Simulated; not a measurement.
**In2Sb: altered inputs and their outcomes**

Aim, for In2Sb: alter the input in ways that users do by mistake, and trace each outcome to its cause.

Program: an electronic-structure code. Level of theory: DFT PBEsol, scalar-relativistic, plane waves, PAW. These are calculated values, not measurements.

2 further runs of the same task are left out: 1 that didn't finish, 1 set aside as unsound or not needed. Runs told in other sessions of the task aren't counted.

## (1) The structure to begin with

Symmetry: P6_3/mmc, No. 194, hexagonal system. The conventional cell has a = 5.380 Å, b = 5.380 Å, c = 6.723 Å, α = 90.00°, β = 90.00°, γ = 120.00°. In (site symmetry -6m2) has 5 Sb at 3.11 to 3.36 Å and 6 In at 3.53 Å in its first shell of neighbours. In (site symmetry -3m) has 8 In at 3.36 to 3.53 Å and 6 Sb at 3.53 Å in its first shell of neighbours. Sb (site symmetry -6m2) has 11 In at 3.11 to 3.53 Å in its first shell of neighbours.

As a file:

```
In Sb
1.0
     5.37990    0.00000    0.00000
    -2.68995    4.65913    0.00000
     0.00000    0.00000    6.72255
In Sb
4 2
Direct
  0.66667 0.33333 0.25000
  0.33333 0.66667 0.75000
  0.00000 0.00000 0.50000
  0.00000 0.00000 0.00000
  0.66667 0.33333 0.75000
  0.33333 0.66667 0.25000
```

Source of the structure: the Materials Project (structure only). It is taken as it stands there.

## (2) The base run, which the others are set against

input.yaml

```yaml
crystal:
  lattice:
    - [5.3799042018, 0.0, 0.0]
    - [-2.6899521009, 4.6591337087, 0.0]
    - [0.0, 0.0, 6.722552]
  atoms:
    - { symbol: In, position: [0.66666667, 0.33333333, 0.25] }
    - { symbol: In, position: [0.33333333, 0.66666667, 0.75] }
    - { symbol: In, position: [0.0, 0.0, 0.5] }
    - { symbol: In, position: [0.0, 0.0, 0.0] }
    - { symbol: Sb, position: [0.66666667, 0.33333333, 0.75] }
    - { symbol: Sb, position: [0.33333333, 0.66666667, 0.25] }
basis:
  ecutwfc: 420
kpoints:
  mp_grid: { grid: [12, 12, 6] }
hamiltonian:
  xc: pbesol
scf:
  occupations: { method: gaussian, width: 0.1 }
output:
  forces: true
  stress: true
  eigenvalues: true
  populations: true
```

It was run beforehand and gave: -5819.6187 eV/atom at zero smearing, pressure -2.56 GPa, largest force 0.000 eV/Å, no gap on the mesh, in 7 SCF cycles and 83 s.

The trials below also drop the population analysis, and some take a cap on SCF cycles, a coarser mesh or a wider smearing so that they end quickly.

## (3) Trial 1

input.yaml

```yaml
crystal:
  lattice:
    - [5.3799042018, 0.0, 0.0]
    - [-2.6899521009, 4.6591337087, 0.0]
    - [0.0, 0.0, 6.722552]
  atoms:
    - { symbol: In, position: [0.6666666667, 0.3333333333, 0.25] }
    - { symbol: In, position: [0.3333333333, 0.6666666667, 0.75] }
    - { symbol: In, position: [0.0, 0.0, 0.5] }
    - { symbol: In, position: [0.0, 0.0, 0.0] }
    - { symbol: Sb, position: [0.6666666667, 0.3333333333, 0.75] }
    - { symbol: Sb, position: [0.3333333333, 0.6666666667, 0.25] }
basis:
  ecutwfc: 420
kpoints:
  mp_grid: { grid: [1, 1, 1] }
hamiltonian:
  xc: pbesol
scf:
  occupations: { method: gaussian, width: 0.1 }
output:
  forces: true
  stress: true
  eigenvalues: true
```

Command:

```
dft run input.yaml --threads 1 --pin off --max-ram 2560MiB --backend cpu --events-out ev --progress --plain --runs-dir out
```

Standard output, shortened:

```text
Warning: RAYON_NUM_THREADS=1 ignored (pool sized by the plan → 1); use --threads N
[...]
Pseudopotentials: kind: paw
Pseudopotential: In, paw, valence charge 13, recommended cutoff 420 eV (normal), In.paw
Pseudopotential: Sb, paw, valence charge 15, recommended cutoff 420 eV (normal), Sb.paw
Functional definition: PBEsol
[...]
Crystal: 6 atoms, lattice volume = 168.505 Å³
Basis set: ecut = 420 eV, 3281 PW (Γ), exchange–correlation on 72×72×90 points (8 copies of the dense FFT grid, shifted against one another)
Bands: 50, of which v1, the nominal top of the filled ones, is band 41 counted from 1 (40 counted from 0)
Symmetry: 24 space group operations
Space group: P63/mmc (ITA 194), of the structure as read, at distance tolerance 5.5e-5 Å
k-points: 1
[...]
SCF iter   1: F=—  HF=-34909.998359 eV  |F-HF|=—  |Δ(HF+E_count)|=         —  Δρ=1.90e-2  dr2=1.94e0  ethr=1.77e-3  ⟨swp⟩=7.0  Hψ=172  notcnv=0
[...]
SCF iter   9: F=-34909.518776 eV  HF=-34909.518776 eV  |F-HF|=2.27e-8  |Δ(HF+E_count)|=  7.79e-10  Δρ=3.40e-6  dr2=3.75e-8  ethr=1.22e-10  ⟨swp⟩=8.0  Hψ=197  notcnv=0
[...]
SCF converged after 9 iterations
Free energy (F): -34909.518776 eV
[...]
E sigma→0 (E₀):  -34909.452750 eV
Entropy (-TS):   -0.132052 eV (-22.009 meV/atom)
Fermi energy:    9.482424 eV
[...]
--- Forces (eV/Å), atoms counted from 1 ---
  atom   1  In     0.00000000    -0.00000000     0.00000000
  atom   2  In    -0.00000000     0.00000000     0.00000000
  atom   3  In     0.00000000     0.00000000    -0.00000000
  atom   4  In     0.00000000     0.00000000    -0.00000000
  atom   5  Sb     0.00000000    -0.00000000     0.00000000
  atom   6  Sb    -0.00000000     0.00000000     0.00000000
[...]
--- Stress (GPa, compression-positive) ---
       23.188697       0.000000       0.000000
       -0.000000      23.188697       0.000000
        0.000000       0.000000     -20.397715
  P = ⅓ Tr σ = 8.6599 GPa (86.599 kbar)
--- Band table (eV) ---
[...]
```

Wall time 3 s (1 thread of Intel Xeon at 2.50GHz (Skylake/Cascade Lake), shared host); peak memory 0.36 GiB.

What went wrong: The run finishes without an error. The fault is one k-point for a metal. One point can't sample a Fermi surface. It gives an energy at zero smearing 1.38 eV per atom above the sound run's, a pressure of 8.7 GPa against -2.6 and a gap of 0.09 eV where the sound run has none. Remedy: a converged mesh.

## (4) Trial 2: the input is changed

input.yaml

```yaml
crystal:
  lattice:
    - [5.3799042018, 0.0, 0.0]
    - [-2.6899521009, 4.6591337087, 0.0]
    - [0.0, 0.0, 6.722552]
  atoms:
    - { symbol: In, position: [0.6666666667, 0.3333333333, 0.25] }
    - { symbol: In, position: [0.3333333333, 0.6666666667, 0.75] }
    - { symbol: In, position: [0.0, 0.0, 0.5] }
    - { symbol: In, position: [0.0, 0.0, 0.0] }
    - { symbol: Sb, position: [0.6666666667, 0.3333333333, 0.75] }
    - { symbol: Sb, position: [0.3333333333, 0.6666666667, 0.25] }
basis:
  ecutwfc: 420
kpoints:
  mp_grid: { grid: [12, 12, 6] }
hamiltonian:
  xc: pbesol
scf:
  occupations: { method: gaussian, width: 0.1 }
  smearing: 0.1
output:
  forces: true
  stress: true
  eigenvalues: true
```

Command:

```
dft run input.yaml --threads 1 --pin off --max-ram 2560MiB --backend cpu --events-out ev --progress --plain --runs-dir out
```

Standard output:

```text
Error: YAML parse error: error: line 21 column 3: unknown field `smearing`, expected one of max_iter, algorithm, n_extra_bands, self_checks, convergence, lower_state_search, omitted_lower_state_checks, lower_solution_reach, mixing, occupations, eigensolver, initial_density, exx
  --> <input>:21:3
   |
19 | scf:
20 |   occupations: { method: gaussian, width: 0.1 }
21 |   smearing: 0.1
   |   ^ unknown field `smearing`, expected one of max_iter, algorithm, n_extra_bands, self_checks, convergence, lower_state_search, omitted_lower_state_checks, lower_solution_reach, mixing, occupations, eigensolver, initial_density, exx
22 | output:
23 |   forces: true
   |
```

It took 0.06 s on 1 thread of Intel Xeon at 2.50GHz (Skylake/Cascade Lake), shared host; peak memory 0.027 GiB.

What went wrong: The program refused the input before any cycle. The fault is a key that the program doesn't know. The parser takes only the keys that it knows. The cure is the key removed, its setting being given under the right name.

## (5) Trial 3: the input is changed

input.yaml

```yaml
crystal:
  lattice:
    - [2.8469215658, 0.0, 0.0]
    - [-1.4234607829, 2.4655063986, 0.0]
    - [0.0, 0.0, 3.5574198997]
  atoms:
    - { symbol: In, position: [0.6666666667, 0.3333333333, 0.25] }
    - { symbol: In, position: [0.3333333333, 0.6666666667, 0.75] }
    - { symbol: In, position: [0.0, 0.0, 0.5] }
    - { symbol: In, position: [0.0, 0.0, 0.0] }
    - { symbol: Sb, position: [0.6666666667, 0.3333333333, 0.75] }
    - { symbol: Sb, position: [0.3333333333, 0.6666666667, 0.25] }
basis:
  ecutwfc: 420
kpoints:
  mp_grid: { grid: [12, 12, 6] }
hamiltonian:
  xc: pbesol
scf:
  occupations: { method: gaussian, width: 0.1 }
  max_iter: 72
output:
  forces: true
  stress: true
  eigenvalues: true
```

Command:

```
dft run input.yaml --threads 1 --pin off --max-ram 2560MiB --backend cpu --events-out ev --progress --plain --runs-dir out
```

Standard output, shortened:

```text
Warning: RAYON_NUM_THREADS=1 ignored (pool sized by the plan → 1); use --threads N
[...]
Pseudopotentials: kind: paw
Pseudopotential: In, paw, valence charge 13, recommended cutoff 420 eV (normal), In.paw
Pseudopotential: Sb, paw, valence charge 15, recommended cutoff 420 eV (normal), Sb.paw
Functional definition: PBEsol
[...]
Crystal: 6 atoms, lattice volume = 24.970 Å³
Basis set: ecut = 420 eV, 491 PW (Γ), exchange–correlation on 40×40×48 points (8 copies of the dense FFT grid, shifted against one another)
Bands: 50, of which v1, the nominal top of the filled ones, is band 41 counted from 1 (40 counted from 0)
Symmetry: 24 space group operations
Space group: P63/mmc (ITA 194), of the structure as read, at distance tolerance 2.9e-5 Å
k-points: 76 of 864
[...]
SCF iter   1: F=—  HF=-34414.646510 eV  |F-HF|=—  |Δ(HF+E_count)|=         —  Δρ=3.91e-1  dr2=2.10e1  ethr=1.77e-3  ⟨swp⟩=34.5  Hψ=55740  notcnv=0  defer=89
[...]
SCF iter   8: F=-34383.348976 eV  HF=-34383.348976 eV  |F-HF|=2.20e-8  |Δ(HF+E_count)|=   2.09e-7  Δρ=1.13e-5  dr2=2.28e-8  ethr=1.22e-10  ⟨swp⟩=68.4  Hψ=104305  notcnv=0
[...]
SCF converged after 8 iterations
Free energy (F): -34383.348976 eV
[...]
E sigma→0 (E₀):  -34383.342965 eV
Entropy (-TS):   -0.012022 eV (-2.004 meV/atom)
Fermi energy:    84.986361 eV
[...]
--- Forces (eV/Å), atoms counted from 1 ---
  atom   1  In    -0.00000000     0.00000000     0.00000000
  atom   2  In    -0.00000000    -0.00000000     0.00000000
  atom   3  In     0.00000000     0.00000000     0.00000000
  atom   4  In     0.00000000     0.00000000     0.00000000
  atom   5  Sb    -0.00000000     0.00000000     0.00000000
  atom   6  Sb     0.00000000    -0.00000000     0.00000000
[...]
--- Stress (GPa, compression-positive) ---
     6596.655029       0.000000       0.000000
        0.000000    6596.655029       0.000000
        0.000000       0.000000    5979.819170
  P = ⅓ Tr σ = 6391.0431 GPa (63910.431 kbar)
--- Band table (eV; the first three rows and the last of 76) ---
[...]
```

It took 35 s on 1 thread of Intel Xeon at 2.50GHz (Skylake/Cascade Lake), shared host; peak memory 0.41 GiB.

Cause: The run ends without an error, yet its numbers are not those of the crystal and state that were meant. The fault is lattice vectors converted from bohr twice. Every length is 0.529 of its true value, so the cell is crushed to 15 % of its volume. It gives an energy at zero smearing 89.06 eV per atom above the sound run's and a pressure of 6391.0 GPa against -2.6. Remedy: the vectors in angstrom.

## (6) Trial 4: the input is changed

input.yaml

```yaml
crystal:
  lattice:
    - [5.3799042018, 0.0, 0.0]
    - [-2.6899521009, 4.6591337087, 0.0]
    - [0.0, 0.0, 6.722552]
  atoms:
    - { symbol: In, position: [0.6666666667, 0.3333333333, 0.25] }
    - { symbol: In, position: [0.3333333333, 0.6666666667, 0.75] }
    - { symbol: In, position: [0.0, 0.0, 0.5] }
    - { symbol: In, position: [0.0, 0.0, 0.0] }
    - { symbol: Sb, position: [0.6666666667, 0.3333333333, 0.75] }
    - { symbol: Sb, position: [0.3333333333, 0.6666666667, 0.25] }
basis:
  ecutwfc: 420
kpoints:
  mp_grid: { grid: [12, 12, 6] }
hamiltonian:
  xc: pbesol
scf:
  occupations: { method: gaussian, width: 0.1 }
  max_iter: 1
output:
  forces: true
  stress: true
  eigenvalues: true
```

Command:

```
dft run input.yaml --threads 1 --pin off --max-ram 2560MiB --backend cpu --events-out ev --progress --plain --runs-dir out
```

Standard output:

```text
Warning: RAYON_NUM_THREADS=1 ignored (pool sized by the plan → 1); use --threads N
Engine: dft, x86_64-unknown-linux-gnu
Pseudopotentials: kind: paw
Pseudopotential: In, paw, valence charge 13, recommended cutoff 420 eV (normal), In.paw
Pseudopotential: Sb, paw, valence charge 15, recommended cutoff 420 eV (normal), Sb.paw
Functional definition: PBEsol
  exchange = pbesol_x
  correlation = pbesol_c
Crystal: 6 atoms, lattice volume = 168.505 Å³
Basis set: ecut = 420 eV, 3281 PW (Γ), exchange–correlation on 72×72×90 points (8 copies of the dense FFT grid, shifted against one another)
Bands: 50, of which v1, the nominal top of the filled ones, is band 41 counted from 1 (40 counted from 0)
Symmetry: 24 space group operations
Space group: P63/mmc (ITA 194), of the structure as read, at distance tolerance 5.5e-5 Å
k-points: 76 of 864
Non-local potential: In, projectors of the file, l = 0: 2, l = 1: 2, l = 2: 2, l = 3: 2
Non-local potential: Sb, projectors of the file, l = 0: 2, l = 1: 2, l = 2: 2, l = 3: 2
PAW form: soft (Blöchl's): semilocal exchange-correlation on the pseudo side does not see the compensation charge
PAW frozen core: In, regenerated for the run's functional, and the local potential with it (the file was generated under x = pbe(κ = 0.804, μ = 0.2195149727645171), c = pbe(β = 0.06672455060314922))
PAW frozen core: Sb, regenerated for the run's functional, and the local potential with it (the file was generated under x = pbe(κ = 0.804, μ = 0.2195149727645171), c = pbe(β = 0.06672455060314922))
PAW one-centre angular grid: In, 590 points (default); XC on 64 Gauss nodes
PAW one-centre angular grid: Sb, 590 points (default); XC on 64 Gauss nodes
Initial density: superposition of atomic densities (neutral atoms: chi_scale 0, normalization atom), corrected by the library's trained network
Initial wavefunctions: pseudopotential atomic-orbital guess
Functional: x = pbesol(κ = 0.804, μ = 0.12345679012345678), c = pbesol(β = 0.046)
SCF iter   1: F=—  HF=-34917.728587 eV  |F-HF|=—  |Δ(HF+E_count)|=         —  Δρ=3.01e-3  dr2=1.40e-2  ethr=1.77e-3  ⟨swp⟩=5.4  Hψ=37029  notcnv=0
preconditioner: auto → Kerker (q_TF=auto, 2.420 Å⁻¹)  [metal: Δε(μ)=0.013 eV  Ē_g=13.470 eV  σ=0.100 eV  W_gap=0.07  n_scr=40 (ndim 8)  ℏωp=22.5 eV  f_vac=0.000  D(μ)=3.84/eV (n_scr^D=22)]
Error: did not converge after 1 iterations: dr2 = 1.40e-2 (threshold 1.00e-7), under the density mixer `msr1`, which `scf.mixing.algorithm: auto` chose by the deck's other keys (type `scf.mixing.algorithm: msr1` to keep it); raise `scf.max_iter`, which need not help a stalled SCF, or adjust the mixing (`scf.mixing`) or, under a smearing, its width (`scf.occupations.width`, in either direction: another width is another result); this SCF holds its density and magnetisation to the symmetry operations that it keeps, and cannot end on a state that breaks one of them: if the state sought breaks one, re-run with `crystal.symmetry.detect: false`, without `crystal.symmetry.time_reversal: true`, on a non-collinear deck whose state breaks time reversal, with `crystal.symmetry.time_reversal: false` beside it (there exact exchange or a DFT+U term alone can polarise the run; a magnetic state wants starting moments), where the deck allows it (that run may end on another state, and need not converge either); this run sums exchange and correlation on more points than the dense box has (`basis.xc_grid`), where a deck that converges on the dense box may not converge: try another level (where the key is left out runs that use forces, runs that use the stress, dielectric runs by a finite field, finite-displacement phonons, runs of phonons.displacement_patterns under a GGA or a meta-GGA, phonons by method: dfpt, dielectric runs by the response, runs on support functions, runs on PAW files under a meta-GGA or a hybrid on one, runs at kind: all_electron or under a hybrid on a GGA, runs under a text's formulas of a gradient, and runs on PAW files that evaluate rPW86 or Becke's exchange or LYP's correlation can take a finer level, which can go by the root key accuracy; a number is taken as typed), or, where it is served, `1`, the dense box, on which forces and the stress change with where the atoms sit on the grid; a lower level also moves a field's Born charges, by the response (dielectric, § Limitations, in the input reference) or by a finite field; under a meta-GGA, try another mixer (`scf.mixing.algorithm: anderson` or `broyden`); mind that the stability of the state on which such a run converges can go unchecked at the default of `scf.lower_state_search`; see `basis.xc_grid`, Limitations — the other mixer that `auto` picks from is left to try (`scf.mixing.algorithm: broyden`); it can need more iterations, either can converge an SCF that the other leaves open, and the two can end on different states; the input reference at `scf.mixing.algorithm` says more, and from which start to try it
```

Wall time 32 s (1 thread of Intel Xeon at 2.50GHz (Skylake/Cascade Lake), shared host); peak memory 0.68 GiB.

Cause: The run did not converge. The fault is too few SCF iterations allowed. The limit came before the density residual met its threshold. The cure is a higher limit, or the default one.

## (7) Trial 5

input.yaml

```yaml
crystal:
  lattice:
    - [5.3799042018, 0.0, 0.0]
    - [-2.6899521009, 4.6591337087, 0.0]
    - [0.0, 0.0, 6.722552]
  atoms:
    - { symbol: In, position: [0.3333333333, 0.6666666667, 0.25] }
    - { symbol: In, position: [0.3333333333, 0.6666666667, 0.75] }
    - { symbol: In, position: [0.0, 0.0, 0.5] }
    - { symbol: In, position: [0.0, 0.0, 0.0] }
    - { symbol: Sb, position: [0.6666666667, 0.3333333333, 0.75] }
    - { symbol: Sb, position: [0.6666666667, 0.3333333333, 0.25] }
basis:
  ecutwfc: 420
kpoints:
  mp_grid: { grid: [12, 12, 6] }
hamiltonian:
  xc: pbesol
scf:
  occupations: { method: gaussian, width: 0.1 }
  max_iter: 88
output:
  forces: true
  stress: true
  eigenvalues: true
```

Command:

```
dft run input.yaml --threads 1 --pin off --max-ram 2560MiB --backend cpu --events-out ev --progress --plain --runs-dir out
```

Standard output, shortened:

```text
Warning: RAYON_NUM_THREADS=1 ignored (pool sized by the plan → 1); use --threads N
[...]
Pseudopotentials: kind: paw
Pseudopotential: In, paw, valence charge 13, recommended cutoff 420 eV (normal), In.paw
Pseudopotential: Sb, paw, valence charge 15, recommended cutoff 420 eV (normal), Sb.paw
Functional definition: PBEsol
[...]
Crystal: 6 atoms, lattice volume = 168.505 Å³
Basis set: ecut = 420 eV, 3281 PW (Γ), exchange–correlation on 72×72×90 points (8 copies of the dense FFT grid, shifted against one another)
Bands: 50, of which v1, the nominal top of the filled ones, is band 41 counted from 1 (40 counted from 0)
Symmetry: 24 space group operations
Space group: P-6m2 (ITA 187), of the structure as read, at distance tolerance 5.5e-5 Å
k-points: 76 of 864 (time reversal used)
[...]
SCF iter   1: F=—  HF=-34917.524504 eV  |F-HF|=—  |Δ(HF+E_count)|=         —  Δρ=2.52e-3  dr2=1.06e-2  ethr=1.77e-3  ⟨swp⟩=7.4  Hψ=14985  notcnv=0  defer=1
[...]
SCF iter   7: F=-34917.511659 eV  HF=-34917.511659 eV  |F-HF|=1.00e-8  |Δ(HF+E_count)|=   7.46e-8  Δρ=2.89e-6  dr2=1.74e-8  ethr=1.22e-10  ⟨swp⟩=9.6  Hψ=16893  notcnv=0
[...]
SCF converged after 7 iterations
Free energy (F): -34917.511659 eV
[...]
E sigma→0 (E₀):  -34917.503565 eV
Entropy (-TS):   -0.016188 eV (-2.698 meV/atom)
Fermi energy:    9.651944 eV
[...]
--- Forces (eV/Å), atoms counted from 1 ---
  atom   1  In    -0.00000000    -0.00000000     0.00000000
  atom   2  In    -0.00000000    -0.00000000     0.00000000
  atom   3  In     0.00000000    -0.00000000    -0.00000000
  atom   4  In     0.00000000     0.00000000    -0.00000000
  atom   5  Sb     0.00000000     0.00000000    -0.00000000
  atom   6  Sb     0.00000000     0.00000000    -0.00000000
[...]
--- Stress (GPa, compression-positive) ---
       -1.238254       0.000000       0.000000
        0.000000      -1.238254       0.000000
        0.000000       0.000000      -5.097323
  P = ⅓ Tr σ = -2.5246 GPa (-25.246 kbar)
--- Band table (eV; the first three rows and the last of 76) ---
[...]
```

Run time: 97 s. Hardware: 1 thread of Intel Xeon at 2.50GHz (Skylake/Cascade Lake), shared host; peak memory 0.7 GiB.

What went wrong: The run finishes without an error. The fault is two atoms' positions swapped. Two unlike atoms sit on each other's sites. It gives an energy at zero smearing 34.8 meV per atom above the sound run's and a pressure of -2.5 GPa against -2.6. Remedy: the atoms on their own sites.

## (8) What came out

```
quantity                                                               value
 trial 1                    one k-point for a metal: converged, wrong result
 trial 2                        a key that the program doesn't know: refused
 trial 3  lattice vectors converted from bohr twice: converged, wrong result
 trial 4                       too few SCF iterations allowed: not converged
 trial 5               two atoms' positions swapped: converged, wrong result
```

In words: Of the 5 altered inputs in this session: 1 refused, 1 not converged or ended by an error and 3 finished with a wrong result. Spin-orbit coupling is left out, which matters for the bands of Sb.
